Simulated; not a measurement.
# CH₆B₂ClN: a short trajectory

What does CH₆B₂ClN do in its first 50 fs with a Nosé-Hoover thermostat, with the temperature set to 300 K?

Computed with an electronic-structure code, Gaussian basis. Level: BLYP/6-31G*.

## Step 1: The relaxed structure

The geometry comes from an earlier relaxation with PBE0-D4 in a triple-zeta def2 set; it is a stationary point, not always the lowest conformer.

11 atoms, charge 0, spin multiplicity 1.

Atoms are counted from 1 here; the program's logs count them from 0.

Bond lengths: B1–C2 1.536 Å, B1–H6 1.193 Å, B1–H7 1.199 Å, C2–Cl3 1.799 Å, C2–B4 1.600 Å, C2–H8 1.093 Å, B4–N5 1.385 Å, B4–H9 1.195 Å, N5–H10 1.006 Å, N5–H11 1.007 Å. Angles: C2–B1–H6 122.4°, C2–B1–H7 117.4°, H6–B1–H7 120.1°, B1–C2–Cl3 116.0°, B1–C2–B4 106.0°, B1–C2–H8 112.7°, Cl3–C2–B4 105.6°, Cl3–C2–H8 107.0°, B4–C2–H8 109.0°, C2–B4–N5 120.6°, C2–B4–H9 120.2°, N5–B4–H9 119.3°, B4–N5–H10 122.5°, B4–N5–H11 123.8°, H10–N5–H11 113.7°.

As a file:

```xyz
11
charge 0, multiplicity 1
B     1.2510    0.5036    1.1310
C     0.3032   -0.5836    0.6019
Cl   -0.6322   -1.4886    1.8438
B    -0.7865    0.1772   -0.2888
N    -0.8246   -0.0037   -1.6610
H     1.1573    0.9517    2.2326
H     2.0551    0.9539    0.3646
H     0.8151   -1.3254   -0.0172
H    -1.5742    0.9139    0.2253
H    -1.5010    0.4539   -2.2480
H    -0.1976   -0.6099   -2.1635
```

## Step 2: The run

File in.yaml:

```yaml
crystal:
  periodic: [false, false, false]
  atoms:
    - {symbol: B, position_ang: [1.250997, 0.503586, 1.130999]}
    - {symbol: C, position_ang: [0.303236, -0.583569, 0.601880]}
    - {symbol: Cl, position_ang: [-0.632242, -1.488631, 1.843766]}
    - {symbol: B, position_ang: [-0.786509, 0.177245, -0.288848]}
    - {symbol: N, position_ang: [-0.824599, -0.003713, -1.660965]}
    - {symbol: H, position_ang: [1.157329, 0.951731, 2.232649]}
    - {symbol: H, position_ang: [2.055064, 0.953892, 0.364582]}
    - {symbol: H, position_ang: [0.815073, -1.325370, -0.017164]}
    - {symbol: H, position_ang: [-1.574191, 0.913894, 0.225286]}
    - {symbol: H, position_ang: [-1.501013, 0.453856, -2.247966]}
    - {symbol: H, position_ang: [-0.197645, -0.609922, -2.163520]}
basis:
  gaussian: {orbitals: "6-31G*"}
hamiltonian: {xc: {name: BLYP}}
md: {timestep: 1 fs, n_steps: 50, ensemble: nvt_nose_hoover, temperature: 300, initial_velocities: maxwell_boltzmann, seed: 448}
```

The run is started by

```
$ dft run in.yaml --threads 4 --pin off --events-out ev --progress --plain --max-ram 10444MiB
```

Output:

```text
Functional definition: BLYP
  name "BLYP"
  cite "Becke, Phys. Rev. A 38, 3098 (1988) doi:10.1103/PhysRevA.38.3098"
  cite "Lee, Yang & Parr, Phys. Rev. B 37, 785 (1988) doi:10.1103/PhysRevB.37.785"
  parameter beta = 0.0042
  parameter a = 0.04918
  parameter b = 0.132
  parameter c = 0.2533
  parameter d = 0.349
  exchange = b88_x(beta = beta)
  correlation = lyp_c(a = a, b = b, c = c, d = d)
1124 factors; their error is unknown
mean field evaluation 1: about -16487.6887 eV, gradient 6.8e1 eV
mean field evaluation 2: about -16462.0961 eV, gradient 1.2e2 eV
mean field evaluation 4: about -16497.5472 eV, gradient 1.0e1 eV
mean field evaluation 8: about -16497.8104 eV, gradient 1.3e-1 eV
mean field evaluation 16: about -16497.7389 eV, gradient 3.9e-4 eV
mean field -16497.73885947 eV, -606.2807205165 hartree, gradient 2.3e-5 eV, S^2 0.000000; 0 other end points of the search recorded, 0 dependent functions left out
the calculation of the forces begins
reference -16497.73918584 eV, -606.2807325105 hartree; 23, 23 occupied and 68, 68 virtual orbitals, 1124 factors
md step     0: t =     0.00 fs  T =   300.0 K  F+E_penalty+E_count = -16497.73885947 eV  E_kin = 0.349002 eV  conserved = -16497.38985747 eV  (29 SCF iters)
these checks for a lower state are left out or cut short: starts, cluster_reference, orbital_swaps, neighbouring_geometries, increment
1124 factors; their error is unknown
mean field -16497.72556076 eV, -606.2802317980 hartree, gradient 1.9e-5 eV, S^2 0.000000; 0 other end points of the search recorded, 0 dependent functions left out
the calculation of the forces begins
reference -16497.72588758 eV, -606.2802438083 hartree; 23, 23 occupied and 68, 68 virtual orbitals, 1124 factors
md step     1: t =     1.00 fs  T =   290.2 K  F+E_penalty+E_count = -16497.72556076 eV  E_kin = 0.337600 eV  conserved = -16497.38796118 eV  (29 SCF iters)
these checks for a lower state are left out or cut short: starts, cluster_reference, orbital_swaps, neighbouring_geometries, increment
1124 factors; their error is unknown
mean field evaluation 32: about -16497.6825 eV, gradient 1.6e-5 eV
mean field -16497.68247648 eV, -606.2786484798 hartree, gradient 1.6e-5 eV, S^2 0.000000; 0 other end points of the search recorded, 0 dependent functions left out
the calculation of the forces begins
reference -16497.68280333 eV, -606.2786604914 hartree; 23, 23 occupied and 68, 68 virtual orbitals, 1124 factors
md step     2: t =     2.00 fs  T =   255.7 K  F+E_penalty+E_count = -16497.68247648 eV  E_kin = 0.297449 eV  conserved = -16497.38503030 eV  (30 SCF iters)
[... from here on, the SCF cycles and remarks between the steps are left out ...]
md step     3: t =     3.00 fs  T =   230.3 K  F+E_penalty+E_count = -16497.65233507 eV  E_kin = 0.267940 eV  conserved = -16497.38440878 eV  (31 SCF iters)
md step     4: t =     4.00 fs  T =   224.4 K  F+E_penalty+E_count = -16497.64642645 eV  E_kin = 0.261021 eV  conserved = -16497.38544114 eV  (29 SCF iters)
md step     5: t =     5.00 fs  T =   226.2 K  F+E_penalty+E_count = -16497.64967745 eV  E_kin = 0.263118 eV  conserved = -16497.38662982 eV  (31 SCF iters)
md step     6: t =     6.00 fs  T =   220.9 K  F+E_penalty+E_count = -16497.64376223 eV  E_kin = 0.256939 eV  conserved = -16497.38694119 eV  (32 SCF iters)
md step     7: t =     7.00 fs  T =   205.4 K  F+E_penalty+E_count = -16497.62470147 eV  E_kin = 0.238927 eV  conserved = -16497.38595056 eV  (31 SCF iters)
md step     8: t =     8.00 fs  T =   190.5 K  F+E_penalty+E_count = -16497.60676853 eV  E_kin = 0.221600 eV  conserved = -16497.38541428 eV  (31 SCF iters)
md step     9: t =     9.00 fs  T =   182.6 K  F+E_penalty+E_count = -16497.59811574 eV  E_kin = 0.212401 eV  conserved = -16497.38604059 eV  (31 SCF iters)
md step    10: t =    10.00 fs  T =   176.9 K  F+E_penalty+E_count = -16497.59149303 eV  E_kin = 0.205808 eV  conserved = -16497.38610576 eV  (31 SCF iters)
md step    11: t =    11.00 fs  T =   171.9 K  F+E_penalty+E_count = -16497.58534774 eV  E_kin = 0.200004 eV  conserved = -16497.38587190 eV  (31 SCF iters)
md step    12: t =    12.00 fs  T =   170.1 K  F+E_penalty+E_count = -16497.58303517 eV  E_kin = 0.197842 eV  conserved = -16497.38584477 eV  (31 SCF iters)
md step    13: t =    13.00 fs  T =   171.4 K  F+E_penalty+E_count = -16497.58470066 eV  E_kin = 0.199364 eV  conserved = -16497.38612830 eV  (32 SCF iters)
md step    14: t =    14.00 fs  T =   170.5 K  F+E_penalty+E_count = -16497.58436197 eV  E_kin = 0.198370 eV  conserved = -16497.38694182 eV  (32 SCF iters)
md step    15: t =    15.00 fs  T =   158.4 K  F+E_penalty+E_count = -16497.57008568 eV  E_kin = 0.184324 eV  conserved = -16497.38688024 eV  (32 SCF iters)
md step    16: t =    16.00 fs  T =   137.6 K  F+E_penalty+E_count = -16497.54397759 eV  E_kin = 0.160122 eV  conserved = -16497.38514237 eV  (31 SCF iters)
md step    17: t =    17.00 fs  T =   127.6 K  F+E_penalty+E_count = -16497.53112073 eV  E_kin = 0.148479 eV  conserved = -16497.38409567 eV  (32 SCF iters)
md step    18: t =    18.00 fs  T =   139.4 K  F+E_penalty+E_count = -16497.54606123 eV  E_kin = 0.162213 eV  conserved = -16497.38548864 eV  (30 SCF iters)
md step    19: t =    19.00 fs  T =   159.0 K  F+E_penalty+E_count = -16497.57002528 eV  E_kin = 0.185007 eV  conserved = -16497.38688660 eV  (30 SCF iters)
md step    20: t =    20.00 fs  T =   168.9 K  F+E_penalty+E_count = -16497.58163594 eV  E_kin = 0.196522 eV  conserved = -16497.38725166 eV  (32 SCF iters)
md step    21: t =    21.00 fs  T =   162.7 K  F+E_penalty+E_count = -16497.57403174 eV  E_kin = 0.189300 eV  conserved = -16497.38715808 eV  (31 SCF iters)
md step    22: t =    22.00 fs  T =   144.0 K  F+E_penalty+E_count = -16497.55051022 eV  E_kin = 0.167481 eV  conserved = -16497.38573993 eV  (31 SCF iters)
md step    23: t =    23.00 fs  T =   130.3 K  F+E_penalty+E_count = -16497.53268939 eV  E_kin = 0.151556 eV  conserved = -16497.38411596 eV  (31 SCF iters)
md step    24: t =    24.00 fs  T =   139.0 K  F+E_penalty+E_count = -16497.54320117 eV  E_kin = 0.161654 eV  conserved = -16497.38481424 eV  (31 SCF iters)
md step    25: t =    25.00 fs  T =   162.5 K  F+E_penalty+E_count = -16497.57226111 eV  E_kin = 0.189035 eV  conserved = -16497.38683126 eV  (31 SCF iters)
md step    26: t =    26.00 fs  T =   178.3 K  F+E_penalty+E_count = -16497.59091599 eV  E_kin = 0.207441 eV  conserved = -16497.38748173 eV  (32 SCF iters)
md step    27: t =    27.00 fs  T =   175.6 K  F+E_penalty+E_count = -16497.58697883 eV  E_kin = 0.204327 eV  conserved = -16497.38709389 eV  (32 SCF iters)
md step    28: t =    28.00 fs  T =   158.9 K  F+E_penalty+E_count = -16497.56581770 eV  E_kin = 0.184894 eV  conserved = -16497.38579432 eV  (31 SCF iters)
md step    29: t =    29.00 fs  T =   145.7 K  F+E_penalty+E_count = -16497.54810786 eV  E_kin = 0.169450 eV  conserved = -16497.38393632 eV  (31 SCF iters)
md step    30: t =    30.00 fs  T =   156.1 K  F+E_penalty+E_count = -16497.56010560 eV  E_kin = 0.181613 eV  conserved = -16497.38419358 eV  (31 SCF iters)
md step    31: t =    31.00 fs  T =   187.1 K  F+E_penalty+E_count = -16497.59794014 eV  E_kin = 0.217707 eV  conserved = -16497.38643585 eV  (32 SCF iters)
md step    32: t =    32.00 fs  T =   212.6 K  F+E_penalty+E_count = -16497.62855967 eV  E_kin = 0.247269 eV  conserved = -16497.38809656 eV  (31 SCF iters)
md step    33: t =    33.00 fs  T =   212.4 K  F+E_penalty+E_count = -16497.62710014 eV  E_kin = 0.247047 eV  conserved = -16497.38751719 eV  (32 SCF iters)
md step    34: t =    34.00 fs  T =   194.5 K  F+E_penalty+E_count = -16497.60315717 eV  E_kin = 0.226303 eV  conserved = -16497.38496315 eV  (31 SCF iters)
md step    35: t =    35.00 fs  T =   188.9 K  F+E_penalty+E_count = -16497.59446643 eV  E_kin = 0.219742 eV  conserved = -16497.38345992 eV  (32 SCF iters)
md step    36: t =    36.00 fs  T =   211.3 K  F+E_penalty+E_count = -16497.62185349 eV  E_kin = 0.245852 eV  conserved = -16497.38540866 eV  (31 SCF iters)
md step    37: t =    37.00 fs  T =   240.4 K  F+E_penalty+E_count = -16497.65734538 eV  E_kin = 0.279662 eV  conserved = -16497.38786746 eV  (31 SCF iters)
md step    38: t =    38.00 fs  T =   248.2 K  F+E_penalty+E_count = -16497.66503933 eV  E_kin = 0.288689 eV  conserved = -16497.38738824 eV  (30 SCF iters)
md step    39: t =    39.00 fs  T =   235.6 K  F+E_penalty+E_count = -16497.64829513 eV  E_kin = 0.274134 eV  conserved = -16497.38605815 eV  (30 SCF iters)
md step    40: t =    40.00 fs  T =   217.4 K  F+E_penalty+E_count = -16497.62581308 eV  E_kin = 0.252860 eV  conserved = -16497.38566834 eV  (30 SCF iters)
md step    41: t =    41.00 fs  T =   200.7 K  F+E_penalty+E_count = -16497.60541978 eV  E_kin = 0.233501 eV  conserved = -16497.38540480 eV  (31 SCF iters)
md step    42: t =    42.00 fs  T =   188.8 K  F+E_penalty+E_count = -16497.59089524 eV  E_kin = 0.219607 eV  conserved = -16497.38550976 eV  (31 SCF iters)
md step    43: t =    43.00 fs  T =   180.0 K  F+E_penalty+E_count = -16497.58052878 eV  E_kin = 0.209417 eV  conserved = -16497.38604778 eV  (32 SCF iters)
md step    44: t =    44.00 fs  T =   169.4 K  F+E_penalty+E_count = -16497.56754941 eV  E_kin = 0.197078 eV  conserved = -16497.38610306 eV  (31 SCF iters)
md step    45: t =    45.00 fs  T =   155.9 K  F+E_penalty+E_count = -16497.55116433 eV  E_kin = 0.181393 eV  conserved = -16497.38606950 eV  (30 SCF iters)
md step    46: t =    46.00 fs  T =   139.2 K  F+E_penalty+E_count = -16497.53150748 eV  E_kin = 0.161890 eV  conserved = -16497.38653850 eV  (31 SCF iters)
md step    47: t =    47.00 fs  T =   117.3 K  F+E_penalty+E_count = -16497.50468048 eV  E_kin = 0.136442 eV  conserved = -16497.38571920 eV  (31 SCF iters)
md step    48: t =    48.00 fs  T =   100.6 K  F+E_penalty+E_count = -16497.48349205 eV  E_kin = 0.117026 eV  conserved = -16497.38443860 eV  (31 SCF iters)
md step    49: t =    49.00 fs  T =   101.1 K  F+E_penalty+E_count = -16497.48443240 eV  E_kin = 0.117671 eV  conserved = -16497.38520722 eV  (32 SCF iters)
these checks for a lower state are left out or cut short: starts, cluster_reference, orbital_swaps, neighbouring_geometries, increment
1124 factors; their error is unknown
mean field -16497.49674062 eV, -606.2718228130 hartree, gradient 2.1e-5 eV, S^2 0.000000; 0 other end points of the search recorded, 0 dependent functions left out
the calculation of the forces begins
reference -16497.49706684 eV, -606.2718348013 hartree; 23, 23 occupied and 68, 68 virtual orbitals, 1124 factors
1124 factors; their error is unknown
mean field evaluation 416: about -16496.3652 eV, gradient 2.1e1 eV
mean field -16497.49674062 eV, -606.2718228130 hartree, gradient 2.3e-5 eV, S^2 0.000000; 1 other end points of the search recorded, 0 dependent functions left out
the calculation of the forces begins
reference -16497.49706684 eV, -606.2718348013 hartree; 23, 23 occupied and 68, 68 virtual orbitals, 1124 factors
md step    50: t =    50.00 fs  T =   111.4 K  F+E_penalty+E_count = -16497.49674062 eV  E_kin = 0.129545 eV  conserved = -16497.38615825 eV  (30 SCF iters)
Total energy: -16497.49706684 eV, -606.2718348013 hartree
Atom 0 at     1.311604     0.572330     1.163308 Å, force    -1.269954    -0.978350    -0.171660 eV/Å
Atom 1 at     0.320384    -0.569659     0.678778 Å, force     1.415699     0.322488    -1.803931 eV/Å
Atom 2 at    -0.648812    -1.516646     1.838033 Å, force    -0.663051    -0.450403     0.949092 eV/Å
Atom 3 at    -0.736931     0.186556    -0.325045 Å, force     0.761122    -0.204077     0.630990 eV/Å
Atom 4 at    -0.876558    -0.032749    -1.695243 Å, force    -1.146205     1.112185    -0.490315 eV/Å
Atom 5 at     1.170379     1.190754     2.161055 Å, force     0.025748     0.120750     0.408354 eV/Å
Atom 6 at     2.122889     0.850212     0.366085 Å, force     0.650501     0.336438    -0.447014 eV/Å
Atom 7 at     0.889066    -1.319861     0.037984 Å, force    -0.436002     0.532571     0.576420 eV/Å
Atom 8 at    -1.419158     1.059699     0.113746 Å, force    -0.173285     0.148818     0.169702 eV/Å
Atom 9 at    -1.562724     0.641413    -2.098970 Å, force     0.532074    -0.826072    -0.121630 eV/Å
Atom 10 at    -0.527035    -0.698250    -2.382696 Å, force     0.303355    -0.114349     0.299993 eV/Å
Dipole moment:     0.022107     0.068147    -0.760892 e Å
```

It took 22 s on 4 threads of Intel Xeon 6975P-C, shared host.

## Step 3: Frames and traces

Every 4 steps, with energies from the start:

```csv
time (fs),T (K),potential (meV),conserved (meV),C2–Cl3 (Å)
0.0,300,0.0,0.00,1.799
4.0,224,92.4,4.42,1.859
8.0,190,132.1,4.44,1.915
12.0,170,155.8,4.01,1.960
16.0,138,194.9,4.71,1.988
20.0,169,157.2,2.60,2.004
24.0,139,195.7,5.04,2.009
28.0,159,173.0,4.06,2.001
32.0,213,110.3,1.76,1.981
36.0,211,117.0,4.45,1.946
40.0,217,113.0,4.19,1.897
44.0,169,171.3,3.75,1.844
48.0,101,255.4,5.42,1.798
```

Positions (Å) and forces (eV/Å) at 50.0 fs:

```xyz
11

B     1.312    0.572    1.163   -1.270   -0.978   -0.172
C     0.320   -0.570    0.679    1.416    0.322   -1.804
Cl   -0.649   -1.517    1.838   -0.663   -0.450    0.949
B    -0.737    0.187   -0.325    0.761   -0.204    0.631
N    -0.877   -0.033   -1.695   -1.146    1.112   -0.490
H     1.170    1.191    2.161    0.026    0.121    0.408
H     2.123    0.850    0.366    0.651    0.336   -0.447
H     0.889   -1.320    0.038   -0.436    0.533    0.576
H    -1.419    1.060    0.114   -0.173    0.149    0.170
H    -1.563    0.641   -2.099    0.532   -0.826   -0.122
H    -0.527   -0.698   -2.383    0.303   -0.114    0.300
```

## Step 4: Results

```
                              quantity                          value
                                length             50 steps of 1.0 fs
     temperature, first and last frame                     300, 111 K
              temperature, second half  mean 177 K, from 101 to 248 K
                swing of the potential                        255 meV
largest change of the conserved energy                       6.40 meV
                       range of C2–Cl3               1.783 to 2.009 Å
```

What this shows: From 300 K at the start the temperature swings between 101 and 300 K: with 11 atoms it has no steady value yet; energy flows between kinetic and potential parts, and any thermostat adds or takes heat. The conserved energy moves by 6.40 meV, 2.5 % of the potential's swing, so the step is short enough for this stretch. C2–Cl3 swings most, by 0.23 Å; no bond breaks. A run of 50 fs gives no averages.
